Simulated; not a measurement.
**MnPt: how settings move the results**

This session on MnPt sets out to sweep the k-point mesh shifted by half a step.

Program: an electronic-structure code. Level of theory: DFT PBE, scalar-relativistic, plane waves, PAW. These are calculated values, not measurements.

2 further runs of the same task are left out: 1 for a known fault of the program, 1 set aside as unsound or not needed.

**1. Starting point**

The structure is tetragonal, space group P4/mmm (No. 123). The conventional cell has a = 2.830 Å, b = 2.830 Å, c = 3.660 Å, α = 90.00°, β = 90.00°, γ = 90.00°. Mn (site symmetry 4/mmm) has 8 Pt at 2.71 Å and 4 Mn at 2.83 Å as nearest neighbours. Around Pt (site symmetry 4/mmm) lie 8 Mn at 2.71 Å and 4 Pt at 2.83 Å.

Structure file:

```
Mn Pt
1.0
     2.83000    0.00000    0.00000
     0.00000    2.83000    0.00000
     0.00000    0.00000    3.66000
Mn Pt
1 1
Cartesian
  0.0000 0.0000 0.0000
  1.4150 1.4150 1.8300
```

The structure comes from the Crystallography Open Database; it is used as listed.

**2. The base run, which the others are set against**

input.yaml reads:

```yaml
crystal:
  lattice:
    - [2.83, 0.0, 0.0]
    - [0.0, 2.83, 0.0]
    - [0.0, 0.0, 3.66]
  atoms:
    - { symbol: Mn, position: [0.0, 0.0, 0.0], spin: 4.05 }
    - { symbol: Pt, position: [0.5, 0.5, 0.5], spin: 0.42 }
basis:
  ecutwfc: 420
kpoints:
  mp_grid: { grid: [14, 14, 12] }
hamiltonian:
  xc: pbe
scf:
  occupations: { method: gaussian, width: 0.1 }
output:
  forces: true
  stress: true
  eigenvalues: true
  populations: true
  write_density: true
  write_potential: true
  elf: true
  volumetric_format: npy
magnetization:
  spin_polarized: true
```


**3. K-point mesh shifted by half a step: 8×8×6**

input.yaml reads:

```yaml
crystal:
  lattice:
    - [2.83, 0.0, 0.0]
    - [0.0, 2.83, 0.0]
    - [0.0, 0.0, 3.66]
  atoms:
    - { symbol: Mn, position: [0.0, 0.0, 0.0], spin: 4.13 }
    - { symbol: Pt, position: [0.5, 0.5, 0.5], spin: 0.42 }
basis:
  ecutwfc: 420
kpoints:
  mp_grid: { grid: [8, 8, 6], shift: [0.5, 0.5, 0.5] }
hamiltonian:
  xc: pbe
scf:
  occupations: { method: gaussian, width: 0.1 }
output:
  forces: true
  stress: true
  eigenvalues: true
  populations: true
magnetization:
  spin_polarized: true
```

On the command line:

```
dft run input.yaml --threads 1 --pin off --max-ram 2560MiB --backend cpu --events-out ev --progress --plain --runs-dir out
```

**4. K-point mesh shifted by half a step: 10×10×8**

Edit input.yaml of step 3 so:

```diff
@@ -11,3 +11,3 @@
 kpoints:
-  mp_grid: { grid: [8, 8, 6], shift: [0.5, 0.5, 0.5] }
+  mp_grid: { grid: [10, 10, 8], shift: [0.5, 0.5, 0.5] }
 hamiltonian:
```

**5. K-point mesh shifted by half a step: 12×12×10**

Edit input.yaml of step 4 so:

```diff
@@ -11,3 +11,3 @@
 kpoints:
-  mp_grid: { grid: [10, 10, 8], shift: [0.5, 0.5, 0.5] }
+  mp_grid: { grid: [12, 12, 10], shift: [0.5, 0.5, 0.5] }
 hamiltonian:
```

(Steps that only read results are left out.)

What results come out of these runs, taken together? Wanted: largest energy shift, k-point mesh shifted by half a step.

**Answer**, as computed:

| quantity | value |
| --- | --- |
| largest energy shift, k-point mesh shifted by half a step | 3.01 meV/atom at 8×8×6 |

In words: The densest shifted mesh lands 1.10 meV/atom from the base run. The runs treat Pt without spin-orbit coupling.

Timing: 4 of the runs behind this (PBE single point; inputs of 2 atoms) took 4.3 to 30 s of wall time each, on one thread of Arm Neoverse V1. The hosts were shared, so the times are rough. The program was a development build.
